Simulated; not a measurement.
# Te4Pt3: H on a Te site, part 2 of 4

What does H on a Te site do to the electrons of Te4Pt3 (R-3m host)? The defect is relaxed in a supercell and its densities are compared with the perfect crystal's.

DFT PBE, scalar-relativistic, plane waves, PAW. The steps go on from the part before.

## Step 3: Relaxing the defect cell

Atoms within 3.2 Å of the site are nudged at random by about 0.03 Å, and the nearest get small starting moments, so that symmetry and spin can break.

input.yaml: that of step 2 with these lines changed.

```diff
@@ -6,3 +6,3 @@
   atoms:
-    - { symbol: Te, position: [0.557, 0.666667, 0.671] }
+    - { symbol: H, position: [0.5587606294, 0.6663121149, 0.6734895989], spin: 0.5 }
     - { symbol: Te, position: [0.057, 0.833333, 0.671] }
@@ -36,6 +36,6 @@
     - { symbol: Pt, position: [0.5, 0.166667, 0.0] }
-    - { symbol: Pt, position: [0.854, 0.666667, 0.562] }
-    - { symbol: Pt, position: [0.354, 0.833333, 0.562] }
+    - { symbol: Pt, position: [0.8570442566, 0.6704608386, 0.5599145473], spin: 0.5 }
+    - { symbol: Pt, position: [0.3580727298, 0.8362039647, 0.5644108264], spin: 0.5 }
     - { symbol: Pt, position: [0.854, 0.333333, 0.562] }
-    - { symbol: Pt, position: [0.354, 0.5, 0.562] }
+    - { symbol: Pt, position: [0.3529206369, 0.50063989, 0.5606760564], spin: 0.5 }
     - { symbol: Pt, position: [0.854, 0.0, 0.562] }
@@ -48,2 +48,4 @@
     - { symbol: Pt, position: [0.646, 0.166667, 0.438] }
+magnetization:
+  spin_polarized: true
 basis:
@@ -61,5 +63,10 @@
   stress: false
-  eigenvalues: true
+  eigenvalues: false
   bader: false
-  write_density: true
+  write_density: false
   volumetric_format: npy
+  populations: true
+relax:
+  adjacent_minimum: "off"
+  max_steps: 30
+  f_tol: 0.05
```

Run with:

```console
$ dft run input.yaml --threads 8 --pin off --max-ram 16384MiB --backend cpu --events-out ev --progress --plain --runs-dir out
```

Log:

```text
settings of this run that can trade accuracy for cost: output.eigenvalues: false. Do not mix this run's numbers with those of runs without the same settings; the input reference describes each key
Warning: RAYON_NUM_THREADS=8 ignored (pool sized by the plan → 8); use --threads N
Engine: dft, x86_64-unknown-linux-gnu
Pseudopotentials: kind: paw
Pseudopotential: H, paw, valence charge 1, recommended cutoff 420 eV (normal), H.paw
Pseudopotential: Te, paw, valence charge 16, recommended cutoff 420 eV (normal), Te.paw
Pseudopotential: Pt, paw, valence charge 18, recommended cutoff 420 eV (normal), Pt.paw
Functional definition: PBE
  parameter kappa = 0.804
  parameter beta = 0.06672455060314922
  exchange = pbe_x(kappa = kappa, mu = beta*pi^2/3)
  correlation = pbe_c(beta = beta)
Crystal: 42 atoms, lattice volume = 974.881 Å³
Basis set: ecut = 420 eV, 19017 PW (Γ), exchange–correlation on 96×160×162 points (8 copies of the dense FFT grid, shifted against one another)
Bands: 417, of which v1, the nominal top of the filled ones, is band 347 counted from 1 (346 counted from 0)
Symmetry: 1 space group operations
Space group: P1 (ITA 1), of the structure as read, at distance tolerance 9.9e-5 Å
Magnetic group: BNS 1.1 (UNI 1), of the structure as read, at distance tolerance 9.9e-5 Å
k-points: 2
Non-local potential: H, projectors of the file, l = 0: 2, l = 1: 1
Non-local potential: Te, projectors of the file, l = 0: 2, l = 1: 2, l = 2: 2, l = 3: 2
Non-local potential: Pt, projectors of the file, l = 0: 3, l = 1: 2, l = 2: 2, l = 3: 1
PAW form: soft (Blöchl's): semilocal exchange-correlation on the pseudo side does not see the compensation charge
PAW one-centre angular grid: H, 110 points (default); XC on 64 Gauss nodes
PAW one-centre angular grid: Te, 590 points (default); XC on 64 Gauss nodes
PAW one-centre angular grid: Pt, 590 points (default); XC on 64 Gauss nodes
Starting moments: Σ|m| = 2 μB on 4 of 42 sites
Initial wavefunctions: pseudopotential atomic-orbital guess
Functional: x = pbe(κ = 0.804, μ = 0.2195149727645171), c = pbe(β = 0.06672455060314922)
SCF iter   1: F=—  HF=-385985.664609 eV  |F-HF|=—  |Δ(HF+E_count)|=         —  Δρ=2.86e-2 (↑2.86e-2 ↓2.83e-2)  dr2=2.97e1  dr2_m=1.28e-1  M=0.709 μB ∫|m|=1.187 μB  β_m=0.30  ethr=3.10e-3  ⟨swp⟩=6.0  Hψ=6070  notcnv=0  defer=28
Mixer restart at iter 1: flushing history
preconditioner: auto → Kerker (q_TF=auto, 2.577 Å⁻¹)  [metal: Δε(μ)=0.036 eV  Ē_g=8.560 eV  σ=0.050 eV  W_gap=0.39  n_scr=276 (ndim 8)  ℏωp=21.2 eV  f_vac=0.012  D(μ)=14.65/eV (n_scr^D=74)]
spin=Collinear: Kerker preconditioning applied to the charge; magnetization (m = ρ↑ − ρ↓) channel mixes plain (no charge-response kernel on spin).
SCF iter   2: F=—  HF=-385982.046811 eV  |F-HF|=—  |Δ(HF+E_count)|=    3.62e0  Δρ=1.78e-2 (↑1.78e-2 ↓1.75e-2)  dr2=1.15e1  dr2_m=8.22e-2  M=0.586 μB ∫|m|=1.033 μB  β_m=0.48  ethr=3.10e-3  ⟨swp⟩=2.0  Hψ=1947  notcnv=0  defer=245
SCF iter   3: F=—  HF=-385980.687404 eV  |F-HF|=—  |Δ(HF+E_count)|=    1.36e0  Δρ=6.05e-3 (↑6.05e-3 ↓5.99e-3)  dr2=3.41e0  dr2_m=2.28e-2  M=0.516 μB ∫|m|=0.772 μB  β_m=0.74  ethr=1.65e-3  ⟨swp⟩=2.0  Hψ=2164  notcnv=0  defer=252
SCF iter   4: F=—  HF=-385980.426472 eV  |F-HF|=—  |Δ(HF+E_count)|=   2.61e-1  Δρ=1.67e-3 (↑1.67e-3 ↓1.50e-3)  dr2=4.79e-1  dr2_m=1.89e-3  M=0.339 μB ∫|m|=0.447 μB  β_m=0.78  ethr=4.92e-4  ⟨swp⟩=2.2  Hψ=1957  notcnv=0  defer=246
SCF iter   5: F=—  HF=-385980.396896 eV  |F-HF|=—  |Δ(HF+E_count)|=   2.96e-2  Δρ=8.77e-4 (↑8.77e-4 ↓8.52e-4)  dr2=1.41e-1  dr2_m=3.94e-4  M=0.204 μB ∫|m|=0.270 μB  β_m=0.83  ethr=6.91e-5  ⟨swp⟩=2.0  Hψ=2029  notcnv=0  defer=246
SCF iter   6: F=—  HF=-385980.392744 eV  |F-HF|=—  |Δ(HF+E_count)|=         —  Δρ=4.60e-4 (↑4.60e-4 ↓4.42e-4)  dr2=1.70e-2  dr2_m=1.66e-4  M=0.110 μB ∫|m|=0.144 μB  β_m=0.83  ethr=2.04e-5  ⟨swp⟩=1.8  Hψ=1681  notcnv=0  defer=246
SCF iter   7: F=—  HF=-385980.391524 eV  |F-HF|=—  |Δ(HF+E_count)|=   1.22e-3  Δρ=2.03e-4 (↑2.03e-4 ↓2.01e-4)  dr2=5.95e-3  dr2_m=3.90e-5  M=0.071 μB ∫|m|=0.092 μB  β_m=0.91  ethr=2.45e-6  ⟨swp⟩=1.0  Hψ=1668  notcnv=0  defer=246
SCF iter   8: F=—  HF=-385980.391480 eV  |F-HF|=—  |Δ(HF+E_count)|=   4.38e-5  Δρ=9.05e-5 (↑9.05e-5 ↓8.10e-5)  dr2=8.99e-4  dr2_m=6.29e-6  M=0.029 μB ∫|m|=0.037 μB  β_m=0.87  ethr=8.59e-7  ⟨swp⟩=2.0  Hψ=1980  notcnv=0  defer=246
SCF iter   9: F=—  HF=-385980.391430 eV  |F-HF|=—  |Δ(HF+E_count)|=   5.04e-5  Δρ=4.39e-5 (↑4.39e-5 ↓4.28e-5)  dr2=1.72e-4  dr2_m=1.57e-6  M=0.015 μB ∫|m|=0.019 μB  β_m=0.93  ethr=1.30e-7  ⟨swp⟩=2.5  Hψ=2489  notcnv=0  defer=246
SCF iter  10: F=—  HF=-385980.391437 eV  |F-HF|=—  |Δ(HF+E_count)|=   7.30e-6  Δρ=2.52e-5 (↑2.52e-5 ↓2.41e-5)  dr2=4.46e-5  dr2_m=5.87e-7  M=0.009 μB ∫|m|=0.011 μB  β_m=0.89  ethr=9.02e-9  ⟨swp⟩=2.2  Hψ=4910  notcnv=0
SCF iter  11: F=-385980.391431 eV  HF=-385980.391436 eV  |F-HF|=5.01e-6  |Δ(HF+E_count)|=   1.09e-6  Δρ=1.04e-5 (↑1.04e-5 ↓9.44e-6)  dr2=7.95e-6  dr2_m=1.84e-7  M=0.005 μB ∫|m|=0.006 μB  ethr=6.44e-9  ⟨swp⟩=3.0  Hψ=3669  notcnv=0
WARN: the starting moments were not kept: the SCF closed with an absolute magnetisation of 6.2e-3 μB, where they sum to 2 μB in size (4 sites). That is at most 0.1 of that sum. Measured as dr2_m measures the in/out step, that magnetisation stands 1.2e-6 eV from none, at or under the dr2_threshold of 6.3e-5 eV: it is no larger than a step whose dr2_m would equal this threshold. The system may hold no moment; this SCF shows only that its start led to no more than that. To try another start: raise the starting moments (crystal.atoms[].spin, magnetization.per_species, magnetization.initial_magnetization, or on a non-collinear deck that types none of these the spinor_matrix: blocks that start its atoms; where the total moment is fixed, keep their sum and leave initial_magnetization as it is; typed ones take the place of any that the run laid by itself, positive ones on a crystal's lanthanoids without a Hubbard term where scf.initial_density.shell_occupations: [] is typed) or, if the notice of its spin-set hold's release reads "site moments contracting" or "site moments show no strong build", lengthen the hold (scf.mixing.spin_hold: { on: { confirm: 4 } }). Each may lead to a state that holds a moment. A second SCF, from the converged charge density, with the starting moments and any scf.initial_density.shell_occupations laid on it anew, would have followed, and was not run: the deck does not ask for one (magnetization.retry_lost_moments is false, the default). To let it run, set magnetization.retry_lost_moments: true and run the deck again, where that key's refused combinations let it; where memory then withholds it, that run's warning says so.
SCF 1 converged in 11 iterations: F = -385980.391431 eV  dr2 = 7.95e-6
relax step   1: F+E_penalty+E_count = -385980.39143112 eV  Δ(F+E_penalty+E_count) = +0.000e0 eV  max|allowed force component| = 1.011e0 eV/Å  Δτ_max = 0.0000 Å  (11 SCF iters, dr2 threshold 6.25e-5 eV, accepted)
[... 16 lines left out ...]
relax step   2: F+E_penalty+E_count = -385981.03078129 eV  Δ(F+E_penalty+E_count) = -6.394e-1 eV  max|allowed force component| = 8.485e-1 eV/Å  Δτ_max = 0.1949 Å  (8 SCF iters, dr2 threshold 6.39e-5 eV, accepted)
[... 22 lines left out ...]
relax step   4: F+E_penalty+E_count = -385981.68250686 eV  Δ(F+E_penalty+E_count) = -3.124e-1 eV  max|allowed force component| = 6.002e-1 eV/Å  Δτ_max = 0.1952 Å  (6 SCF iters, dr2 threshold 1.00e-4 eV, accepted)
[... 21 lines left out ...]
relax step   6: F+E_penalty+E_count = -385982.06278503 eV  Δ(F+E_penalty+E_count) = -1.329e-1 eV  max|allowed force component| = 2.755e-1 eV/Å  Δτ_max = 0.1989 Å  (6 SCF iters, dr2 threshold 1.00e-4 eV, accepted)
[... 23 lines left out ...]
relax step   8: F+E_penalty+E_count = -385982.10672686 eV  Δ(F+E_penalty+E_count) = +5.595e-3 eV  max|allowed force component| = 1.314e-1 eV/Å  Δτ_max = 0.0541 Å  (7 SCF iters, dr2 threshold 6.91e-6 eV, rejected (line search))
[... 26 lines left out ...]
relax step  10: F+E_penalty+E_count = -385982.13640901 eV  Δ(F+E_penalty+E_count) = -9.830e-3 eV  max|allowed force component| = 6.440e-2 eV/Å  Δτ_max = 0.0925 Å  (7 SCF iters, dr2 threshold 3.96e-6 eV, accepted)
[... 25 lines left out ...]
relax step  12: F+E_penalty+E_count = -385982.13943691 eV  Δ(F+E_penalty+E_count) = -1.649e-3 eV  max|allowed force component| = 1.091e-2 eV/Å  Δτ_max = 0.0112 Å  (7 SCF iters, accepted)
SCF converged after 7 iterations
Magnetization: -0.0000 μB (346.5000 up, 346.5000 down)
Absolute magnetization: 0.0000 μB (∫|ρ↑−ρ↓|, with the PAW one-centre terms)
Spin contamination: 0.0000 ħ² per cell (⟨S²⟩ above its minimum at these occupations)
Per-site moments (μB) at R_I (Å): [(-2.8990744551628096e-7, 0.746275646285667), (6.624328450210638e-8, 1.0679102318834084), (8.658458784812313e-8, 1.0721030361460298), (6.05460204685054e-9, 1.0679499456475698), (8.564227111075964e-8, 1.0720935047436855), (-7.296401734704471e-8, 1.0795966612603014), (-1.507074699489273e-8, 1.0678983923214334), (1.0195186831064319e-7, 1.0740061321513088), (8.830149577265562e-8, 1.0867985515098153), (4.895958556241096e-8, 1.0740880384357967), (6.935720429160183e-9, 1.086886975777757), (-4.451195630890637e-7, 1.0817463243146894), (-9.432245608325687e-8, 1.0999139147392039), (2.035441002265702e-9, 1.1055140734839601), (2.8579758987297614e-8, 1.1011339731081615), (-1.599342322854354e-8, 1.1055126579887478), (3.6120214945031454e-8, 1.1012784816981218), (-8.380921926383207e-8, 1.1079951918792066), (-4.3859437015106184e-8, 1.1042262360776827), (7.320271771172155e-8, 1.112559954890702), (1.135023913538733e-7, 1.1061588273018095), (7.098196560703647e-8, 1.1125971203436016), (4.874748560117664e-8, 1.1059398964053977), (-3.746052945810346e-8, 1.1023843134088527), (-7.651511105648143e-8, 1.0999139147392039), (1.2185858016440877e-7, 1.10579019611722), (1.5705573047870654e-8, 1.1023843134088527), (1.3114432776697816e-7, 1.1058616836990922), (-1.9683518024182812e-8, 1.1023936379459656), (-1.5272875363837612e-7, 1.1011339731081615), (-1.6640546130238824e-7, 1.0679102318834084), (1.8660680076785775e-7, 0.746275646285667), (-2.9272940528127373e-8, 1.0729280942920099), (2.2768903062997477e-7, 0.7463867835806138), (2.7991523480860105e-8, 1.0729151967064454), (-1.000706316191598e-7, 1.0789533119267476), (-3.9389459394592195e-7, 1.0678983923214334), (3.44453592495596e-8, 1.0740061321513088), (2.9116076492640032e-8, 1.0854458580407256), (-4.057379321478431e-8, 1.0740880384357967), (2.2814173543444248e-7, 1.0854947928510683), (5.2408400735576054e-8, 1.0817463243146894)]
Free energy (F): -385982.139437 eV
Harris-Foulkes:  -385982.139437 eV  (|F-HF|=4.86e-8)
Internal energy: -385982.133761 eV  (E = F + TS)
E sigma→0 (E₀):  -385982.136599 eV
Entropy (-TS):   -0.005676 eV (-0.135 meV/atom)
Fermi energy:    13.896492 eV
--- Per-component energies (eV) ---
  E_band       = -9723.518084
  E_kinetic    = 15682.721872
  E_local      = -69598.405801  (includes V_loc(G=0)·N_el)
  E_nonlocal   = -3544.382348
  E_hartree    = 34786.169457
  E_xc         = -7596.528289
  E_vxc        = -7881.077174  (∫ρ·V_xc dr)
  E_paw        = -277418.651652  (= ΣΔE_a)
  E_vpaw       = -13954.693981  (= ΣTr[D̂ρ^β])
  E_aug_tail   = -0.001716  (compensation charges beyond the density's cutoff)
  E_ewald      = -78293.055284
  E_smearing   = -0.005676  (= −TS)
  E_closure    = -0.000000  (closes the sum)
  Σ components = -385982.139437   (vs F -385982.139437, Δ=0.00e0)
--- Forces (eV/Å), atoms counted from 1 ---
  atom   1  H      0.00049365     0.00647925     0.00231312
  atom   2  Te    -0.00026274     0.00042452    -0.00081833
  atom   3  Te     0.00494776    -0.00260639    -0.00401899
  atom   4  Te     0.00134423     0.00118905     0.00070204
  atom   5  Te    -0.00583590    -0.00191147    -0.00316415
  atom   6  Te     0.00079593    -0.00241062     0.00405436
  atom   7  Te    -0.00012217     0.00269029    -0.00223911
  atom   8  Te     0.00098397     0.00347792    -0.00048846
  atom   9  Te    -0.00196539     0.00167887    -0.00228104
  atom  10  Te    -0.00059749     0.00426823    -0.00149161
  atom  11  Te     0.00289891     0.00121237    -0.00328157
  atom  12  Te    -0.00073268     0.00353137     0.00105918
  atom  13  Te     0.00046200    -0.00156992     0.00411716
  atom  14  Te     0.00264871    -0.00383058    -0.00079191
  atom  15  Te    -0.00025974    -0.00059361    -0.00343217
  atom  16  Te    -0.00038911    -0.00579467    -0.00276026
  atom  17  Te    -0.00041616     0.00272908    -0.00183888
  atom  18  Te     0.00144725     0.00649045    -0.00039720
  atom  19  Te    -0.00068603     0.00447489    -0.00157646
  atom  20  Te    -0.00400739    -0.00050589    -0.00106187
  atom  21  Te     0.00239537    -0.00346778    -0.00199097
  atom  22  Te     0.00120788    -0.00222572    -0.00350859
  atom  23  Te    -0.00081634    -0.00281675     0.00068638
  atom  24  Te    -0.00063242    -0.00225131     0.00568316
  atom  25  Pt     0.00121405     0.00084731     0.00154245
  atom  26  Pt    -0.00119487     0.00127462    -0.00173027
  atom  27  Pt    -0.00143116    -0.00052584    -0.00090772
  atom  28  Pt     0.00005098     0.00196018    -0.00046466
  atom  29  Pt     0.00085240    -0.00187853     0.00132037
  atom  30  Pt    -0.00099217    -0.00231513     0.00379470
  atom  31  Pt     0.00063445     0.00257274    -0.00148880
  atom  32  Pt     0.00638507    -0.00577338    -0.00387176
  atom  33  Pt    -0.00204326     0.00438429     0.00481832
  atom  34  Pt    -0.00849779    -0.00967364    -0.00590082
  atom  35  Pt     0.00207746     0.00317643     0.00379306
  atom  36  Pt    -0.00008592     0.00406512     0.00134594
  atom  37  Pt     0.00024027    -0.00236449     0.01091279
  atom  38  Pt    -0.00070361    -0.00088219    -0.00065662
  atom  39  Pt     0.00444851    -0.00190145     0.00117481
  atom  40  Pt     0.00033134    -0.00074264     0.00044822
  atom  41  Pt    -0.00354531    -0.00069200     0.00248350
  atom  42  Pt    -0.00063212    -0.00017524    -0.00006115
  max |Σ_I F_I| component: 2.62e-5 eV/Å
--- Relaxed structure (12 steps of the walk, 11 accepted, 0 SCFs on fresh bases) ---
  F+E_penalty+E_count = -385982.13943691 eV   max|allowed force component| = 1.091e-2 eV/Å
  atoms:
    - { symbol: H, position: [0.4224000824698894, 0.6667527743813566, 0.6184376965255317] }
    - { symbol: Te, position: [0.05981528887085322, 0.8258800684483975, 0.6677496892248943] }
    - { symbol: Te, position: [0.5512416733339656, 0.3453764202286814, 0.6546054189241006] }
    - { symbol: Te, position: [0.05971743142123315, 0.5078213869257662, 0.6677861829034604] }
    - { symbol: Te, position: [0.5512993602405893, -0.011746122651221028, 0.6546168400008011] }
    - { symbol: Te, position: [0.060814689811357986, 0.16684529247337884, 0.6685942291700341] }
    - { symbol: Te, position: [0.4297785815639245, 0.6668271815504746, 0.3419332382924853] }
    - { symbol: Te, position: [0.9395367344974668, 0.8368288376474508, 0.3316695679742704] }
    - { symbol: Te, position: [0.45345665276081437, 0.332904868502983, 0.33357319567378224] }
    - { symbol: Te, position: [0.9395406236224297, 0.4968649732239081, 0.3316823114972922] }
    - { symbol: Te, position: [0.4534342843544009, 0.0007861393497883085, 0.333531527202966] }
    - { symbol: Te, position: [0.9711996798532103, 0.16675979677624897, 0.35109829941835674] }
    - { symbol: Te, position: [0.7098830536423659, 0.6668347875670465, 0.11469929240033895] }
    - { symbol: Te, position: [0.20872112177053154, 0.8361826916228309, 0.11661724489875526] }
    - { symbol: Te, position: [0.7069427854777229, 0.331413305206412, 0.11612440082268013] }
    - { symbol: Te, position: [0.20858275754525232, 0.49751659954269767, 0.11654669000416391] }
    - { symbol: Te, position: [0.7070289879072099, 0.002286248359100273, 0.11619229773412004] }
    - { symbol: Te, position: [0.2083416253801742, 0.16689842731480112, 0.11767036728127973] }
    - { symbol: Te, position: [0.29842689655314225, 0.666838822379781, 0.8837971687675115] }
    - { symbol: Te, position: [0.7964853078387993, 0.8335722601732937, 0.8790395294356048] }
    - { symbol: Te, position: [0.2947177529241924, 0.3332000559654984, 0.8820058077309852] }
    - { symbol: Te, position: [0.796354118457683, 0.5001254802510462, 0.8789512676360404] }
    - { symbol: Te, position: [0.29475343319011954, 0.0004804304470678577, 0.8820723280787832] }
    - { symbol: Te, position: [0.7954014799999205, 0.16680787161389146, 0.8823096344500425] }
    - { symbol: Pt, position: [0.003782191049049128, 0.6668522360107315, -0.00037503384001726363] }
    - { symbol: Pt, position: [0.5042878637611057, 0.8343335319062948, -0.0001168772872281869] }
    - { symbol: Pt, position: [6.978068120975058e-5, 0.33288689676407157, -0.0014470261246857402] }
    - { symbol: Pt, position: [0.5042375927894541, 0.4993440383434516, -0.00013601591805713223] }
    - { symbol: Pt, position: [0.0001495467764000242, 0.0008102280807894824, -0.001346394413519162] }
    - { symbol: Pt, position: [0.5005133799950672, 0.1668353328339761, -0.0011063621004635204] }
    - { symbol: Pt, position: [0.8404995202530477, 0.666866206547616, 0.5659006120353466] }
    - { symbol: Pt, position: [0.3674182214397156, 0.8086826650747717, 0.570724751764321] }
    - { symbol: Pt, position: [0.8660578571202057, 0.3371473886409737, 0.5658450455362041] }
    - { symbol: Pt, position: [0.3671424714503411, 0.5248544544189878, 0.5706229755007556] }
    - { symbol: Pt, position: [0.8660790928908633, -0.0034780818257545416, 0.5658300201273783] }
    - { symbol: Pt, position: [0.3634044344936214, 0.16681363982113018, 0.5665364249734878] }
    - { symbol: Pt, position: [0.12613182706697265, 0.6668551778434718, 0.43911465825925466] }
    - { symbol: Pt, position: [0.6476063367620493, 0.8302985864445129, 0.44013312657251286] }
    - { symbol: Pt, position: [0.1641804314948291, 0.34305103218408695, 0.4482492837858615] }
    - { symbol: Pt, position: [0.6476123377238426, 0.5033748111309768, 0.4401738860433873] }
    - { symbol: Pt, position: [0.16433006082134688, -0.009463539006434771, 0.4483337956464641] }
    - { symbol: Pt, position: [0.6564209026436311, 0.16682660568566862, 0.44324993239071736] }
--- Löwdin populations: 42 sites ---
  site symbol       q [e]    m [muB]
     0      H      1.1932     0.0000
     1     Te     15.9126     0.0000
     2     Te     15.8780     0.0000
     3     Te     15.9127    -0.0000
     4     Te     15.8779     0.0000
     5     Te     15.8922    -0.0000
     6     Te     15.8645    -0.0000
     7     Te     15.8962     0.0000
     8     Te     15.9463     0.0000
     9     Te     15.8959     0.0000
    10     Te     15.9465     0.0000
    11     Te     15.8907    -0.0000
    12     Te     15.9724    -0.0000
    13     Te     15.9709     0.0000
    14     Te     15.9631     0.0000
    15     Te     15.9711    -0.0000
    16     Te     15.9629     0.0000
    17     Te     15.9762    -0.0000
    18     Te     15.9550    -0.0000
    19     Te     15.9728     0.0000
    20     Te     15.9642     0.0000
    21     Te     15.9730     0.0000
    22     Te     15.9643     0.0000
    23     Te     15.9797    -0.0000
    24     Pt     17.7743    -0.0000
    25     Pt     17.7821     0.0000
    26     Pt     17.7695     0.0000
    27     Pt     17.7821     0.0000
    28     Pt     17.7695     0.0000
    29     Pt     17.7792    -0.0000
    30     Pt     17.9683    -0.0000
    31     Pt     17.9016     0.0000
    32     Pt     17.8970    -0.0000
    33     Pt     17.9016     0.0000
    34     Pt     17.8969    -0.0000
    35     Pt     17.9015    -0.0000
    36     Pt     17.8225    -0.0000
    37     Pt     17.8918     0.0000
    38     Pt     17.8843    -0.0000
    39     Pt     17.8919    -0.0000
    40     Pt     17.8842     0.0000
    41     Pt     17.8879     0.0000
  spilling = 0.005601 (of n_electrons = 693.000000)
settings of this run that can trade accuracy for cost: output.eigenvalues: false. Do not mix this run's numbers with those of runs without the same settings; the input reference describes each key
```

It took 5.3 min on 8 threads of Intel Xeon Platinum 8175M at 2.50GHz (Skylake/Cascade Lake), shared host; peak memory 5.9 GiB.

```
step  energy from step 1 (eV)  largest force component (eV/Å)
   1                    0.000                           1.011
   2                   -0.639                           0.848
   3                   -0.979                           0.789
   4                   -1.291                           0.600
   5                   -1.538                           0.497
   6                   -1.671                           0.276
   7                   -1.721                           0.151
   8                   -1.715                           0.131
   9                   -1.735                           0.115
  10                   -1.745                           0.064
  11                   -1.746                           0.078
  12                   -1.748                           0.011
```

(Part 2 of 4 ends here.)
